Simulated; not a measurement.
# LiMg: energies, forces and stress near the listed structure

Each case is one self-consistent run.

Method: DFT PBEsol, scalar-relativistic, plane waves, PAW.

## 1. The structure to begin with

Symmetry: P4/mmm, No. 123, tetragonal system. Conventional cell: a = 3.378 Å, b = 3.378 Å, c = 3.553 Å, α = 90.00°, β = 90.00°, γ = 90.00°. Li (site symmetry 4/mmm) is surrounded by 8 Mg at 2.98 Å and 4 Li at 3.38 Å. Around Mg (site symmetry 4/mmm) lie 8 Li at 2.98 Å and 4 Mg at 3.38 Å.

Coordinates:

```cif
data_structure
_symmetry_space_group_name_H-M 'P 1'
_symmetry_Int_Tables_number 1
_cell_length_a 3.3782
_cell_length_b 3.3782
_cell_length_c 3.5526
_cell_angle_alpha 90.000
_cell_angle_beta 90.000
_cell_angle_gamma 90.000
_cell_volume 40.54
loop_
_atom_site_label
_atom_site_type_symbol
_atom_site_fract_x
_atom_site_fract_y
_atom_site_fract_z
_atom_site_occupancy
Li1 Li 0.00000 0.00000 0.00000 1
Mg1 Mg 0.50000 0.50000 0.50000 1
```

The structure comes from the Materials Project (structure only).

## 2. A change within the space group

What differs from the listed cell: strain xx, yy, zz, yz, xz, xy = +1.5, +1.5, +7.5, +0.0, +0.0, +0.0 %.

Contents of input.yaml:

```yaml
crystal:
  lattice:
    - [3.4276416284, 0.0, 0.0]
    - [0.0, 3.4276416284, 0.0]
    - [0.0, 0.0, 3.8177768104]
  atoms:
    - { symbol: Li, position: [0.0, 0.0, 0.0] }
    - { symbol: Mg, position: [0.5, 0.5, 0.5] }
basis:
  ecutwfc: 420
kpoints:
  mp_grid: { grid: [12, 12, 12] }
hamiltonian:
  xc: pbesol
scf:
  occupations: { method: gaussian, width: 0.1 }
output:
  forces: true
  stress: true
  eigenvalues: true
```

The program printed (excerpt; [...] marks lines left out):

```text
Warning: RAYON_NUM_THREADS=1 ignored (pool sized by the plan → 1); use --threads N
[...]
Pseudopotentials: kind: paw
Pseudopotential: Li, paw, valence charge 3, recommended cutoff 420 eV (normal), Li.paw
Pseudopotential: Mg, paw, valence charge 10, recommended cutoff 420 eV (normal), Mg.paw
Functional definition: PBEsol
[...]
Crystal: 2 atoms, lattice volume = 44.854 Å³
Basis set: ecut = 420 eV, 873 PW (Γ), exchange–correlation on 48×48×54 points (8 copies of the dense FFT grid, shifted against one another)
Bands: 11, of which v1, the nominal top of the filled ones, is band 7 counted from 1 (6 counted from 0)
Symmetry: 16 space group operations
Space group: P4/mmm (ITA 123), of the structure as read, at distance tolerance 3.6e-5 Å
k-points: 196 of 1728
[...]
SCF iter   1: F=—  HF=-2115.124290 eV  |F-HF|=—  |Δ(HF+E_count)|=         —  Δρ=1.47e-3  dr2=4.81e-4  ethr=1.77e-3  ⟨swp⟩=5.0  Hψ=12681  notcnv=0
[...]
SCF iter   6: F=-2115.122975 eV  HF=-2115.122975 eV  |F-HF|=2.30e-9  |Δ(HF+E_count)|=   3.92e-8  Δρ=2.53e-6  dr2=1.47e-9  ethr=3.66e-10  ⟨swp⟩=3.1  Hψ=8223  notcnv=0
[...]
SCF converged after 6 iterations
Free energy (F): -2115.122975 eV
[...]
E sigma→0 (E₀):  -2115.120791 eV
Entropy (-TS):   -0.004369 eV (-2.184 meV/atom)
Fermi energy:    3.115057 eV
[...]
--- Forces (eV/Å), atoms counted from 1 ---
  atom   1  Li    -0.00000000    -0.00000000     0.00000000
  atom   2  Mg     0.00000000     0.00000000     0.00000000
[...]
--- Stress (GPa, compression-positive) ---
       -2.256879       0.000000       0.000000
        0.000000      -2.256879       0.000000
        0.000000       0.000000      -2.646208
  P = ⅓ Tr σ = -2.3867 GPa (-23.867 kbar)
--- Band table (eV; the first three rows and the last of 196) ---
  k-point 0: bands = ["-72.6069", "-42.6281", "-39.5484", "-39.5431", "-39.5431", "-2.1937", "6.3114", "7.9629", "8.6167", "8.6167", "9.3269"]
[...]
```

Wall time 2.3 s (1 thread of an x86-64 CPU, shared host); peak memory 0.42 GiB.

## 3. A change within a subgroup

What differs from the listed cell: strain xx, yy, zz, yz, xz, xy = +2.1, +2.1, +3.3, -0.1, +0.1, +4.0 %.

Contents of input.yaml:

```yaml
crystal:
  lattice:
    - [3.4497011764, 0.1351274, 0.0034795306]
    - [0.1351274, 3.4497011764, -0.0034795306]
    - [0.0036591883, -0.0036591883, 3.6713737523]
  atoms:
    - { symbol: Li, position: [0.0, 0.0, 0.0] }
    - { symbol: Mg, position: [0.5, 0.5, 0.5] }
basis:
  ecutwfc: 420
kpoints:
  mp_grid: { grid: [10, 10, 10] }
hamiltonian:
  xc: pbesol
scf:
  occupations: { method: gaussian, width: 0.1 }
output:
  forces: true
  stress: true
  eigenvalues: true
  populations: true
```

The program printed (excerpt; [...] marks lines left out):

```text
Warning: RAYON_NUM_THREADS=1 ignored (pool sized by the plan → 1); use --threads N
[...]
[... 4 set-up lines as earlier in the session ...]
[...]
Crystal: 2 atoms, lattice volume = 43.624 Å³
Basis set: ecut = 420 eV, 863 PW (Γ), exchange–correlation on 48×48×50 points (8 copies of the dense FFT grid, shifted against one another)
Bands: 11, of which v1, the nominal top of the filled ones, is band 7 counted from 1 (6 counted from 0)
Symmetry: 4 space group operations
Space group: C2/m (ITA 12), of the structure as read, at distance tolerance 3.5e-5 Å
k-points: 282 of 1000
[...]
SCF iter   1: F=—  HF=-2115.135465 eV  |F-HF|=—  |Δ(HF+E_count)|=         —  Δρ=1.53e-3  dr2=5.30e-4  ethr=1.77e-3  ⟨swp⟩=5.0  Hψ=18308  notcnv=0
[...]
SCF iter   6: F=-2115.134127 eV  HF=-2115.134127 eV  |F-HF|=2.14e-9  |Δ(HF+E_count)|=   8.30e-8  Δρ=2.57e-6  dr2=1.04e-9  ethr=5.33e-10  ⟨swp⟩=5.0  Hψ=10052  notcnv=0
[...]
SCF converged after 6 iterations
Free energy (F): -2115.134127 eV
[...]
E sigma→0 (E₀):  -2115.132384 eV
Entropy (-TS):   -0.003487 eV (-1.744 meV/atom)
Fermi energy:    3.285887 eV
[...]
--- Forces (eV/Å), atoms counted from 1 ---
  atom   1  Li     0.00000000     0.00000000     0.00000000
  atom   2  Mg    -0.00000000    -0.00000000     0.00000000
[...]
--- Stress (GPa, compression-positive) ---
       -1.994915      -1.496534      -0.064113
       -1.496534      -1.994915       0.064113
       -0.064113       0.064113      -1.866904
  P = ⅓ Tr σ = -1.9522 GPa (-19.522 kbar)
--- Band table (eV; the first three rows and the last of 282) ---
  k-point 0: bands = ["-72.4186", "-42.4287", "-39.3619", "-39.3588", "-39.3492", "-2.1079", "7.1163", "8.3279", "8.5293", "8.7804", "9.3461"]
[...]
--- Löwdin populations: 2 sites ---
  site symbol       q [e]
     0     Li      3.1109
     1     Mg      9.2967
  spilling = 0.045570 (of n_electrons = 13.000000)
```

Wall time 4.4 s (1 thread of an x86-64 CPU, shared host); peak memory 0.45 GiB.

Per atom:

```csv
atom,Löwdin electrons
Li1,3.11
Mg2,9.30
```

The Löwdin counts miss 0.59 of the 13 electrons, which the atomic orbitals do not span, so they are no charges.

## 4. A change within the space group

Against the listed cell: strain xx, yy, zz, yz, xz, xy = -1.0, -1.0, +8.0, +0.0, +0.0, +0.0 %.

Contents of input.yaml:

```yaml
crystal:
  lattice:
    - [3.3456530785, 0.0, 0.0]
    - [0.0, 3.3456530785, 0.0]
    - [0.0, 0.0, 3.8381332657]
  atoms:
    - { symbol: Li, position: [0.0, 0.0, 0.0] }
    - { symbol: Mg, position: [0.5, 0.5, 0.5] }
basis:
  ecutwfc: 420
kpoints:
  mp_grid: { grid: [12, 12, 12] }
hamiltonian:
  xc: pbesol
scf:
  occupations: { method: gaussian, width: 0.1 }
output:
  forces: true
  stress: true
  eigenvalues: true
```

The program printed (excerpt; [...] marks lines left out):

```text
Warning: RAYON_NUM_THREADS=1 ignored (pool sized by the plan → 1); use --threads N
[...]
[... 4 set-up lines as earlier in the session ...]
[...]
Crystal: 2 atoms, lattice volume = 42.962 Å³
Basis set: ecut = 420 eV, 821 PW (Γ), exchange–correlation on 48×48×54 points (8 copies of the dense FFT grid, shifted against one another)
Bands: 11, of which v1, the nominal top of the filled ones, is band 7 counted from 1 (6 counted from 0)
[... 1 set-up line as earlier in the session ...]
Space group: P4/mmm (ITA 123), of the structure as read, at distance tolerance 3.5e-5 Å
k-points: 196 of 1728
[...]
SCF iter   1: F=—  HF=-2115.145425 eV  |F-HF|=—  |Δ(HF+E_count)|=         —  Δρ=1.58e-3  dr2=5.29e-4  ethr=1.77e-3  ⟨swp⟩=5.0  Hψ=12700  notcnv=0
[...]
SCF iter   6: F=-2115.144082 eV  HF=-2115.144082 eV  |F-HF|=1.45e-9  |Δ(HF+E_count)|=   6.05e-8  Δρ=2.17e-6  dr2=7.49e-10  ethr=3.66e-10  ⟨swp⟩=3.3  Hψ=8272  notcnv=0
[...]
SCF converged after 6 iterations
Free energy (F): -2115.144082 eV
[...]
E sigma→0 (E₀):  -2115.142329 eV
Entropy (-TS):   -0.003507 eV (-1.754 meV/atom)
Fermi energy:    3.374274 eV
[...]
--- Forces (eV/Å), atoms counted from 1 ---
  atom   1  Li    -0.00000000     0.00000000     0.00000000
  atom   2  Mg     0.00000000     0.00000000     0.00000000
[...]
--- Stress (GPa, compression-positive) ---
       -1.403341       0.000000       0.000000
        0.000000      -1.403341       0.000000
        0.000000       0.000000      -1.850887
  P = ⅓ Tr σ = -1.5525 GPa (-15.525 kbar)
--- Band table (eV; the first three rows and the last of 196) ---
  k-point 0: bands = ["-72.2898", "-42.3094", "-39.2317", "-39.2250", "-39.2250", "-2.0750", "6.2728", "8.0432", "9.2740", "9.2740", "9.8608"]
[...]
```

It took 2.4 s on 1 thread of an x86-64 CPU, shared host; peak memory 0.41 GiB.

## 5. All points side by side

| step | case | energy (meV/atom) | pressure (GPa) | largest force (eV/Å) | gap on the mesh (eV) |
| --- | --- | --- | --- | --- | --- |
| 2 | a change within the space group | +0.0 | -2.4 | 0.00 | 0.00 |
| 3 | a change within a subgroup | -5.8* | -2.0 | 0.00 | 0.00 |
| 4 | a change within the space group | -10.8 | -1.6 | 0.00 | 0.00 |

Energies are counted from step 2, with the smearing taken to zero; a star marks another k mesh, which can shift energies by itself, so starred rows don't rank against the others. A gap of 0.00 means none on the mesh at this level.

The distorted cells of the listed formula and level show no gap on the mesh.
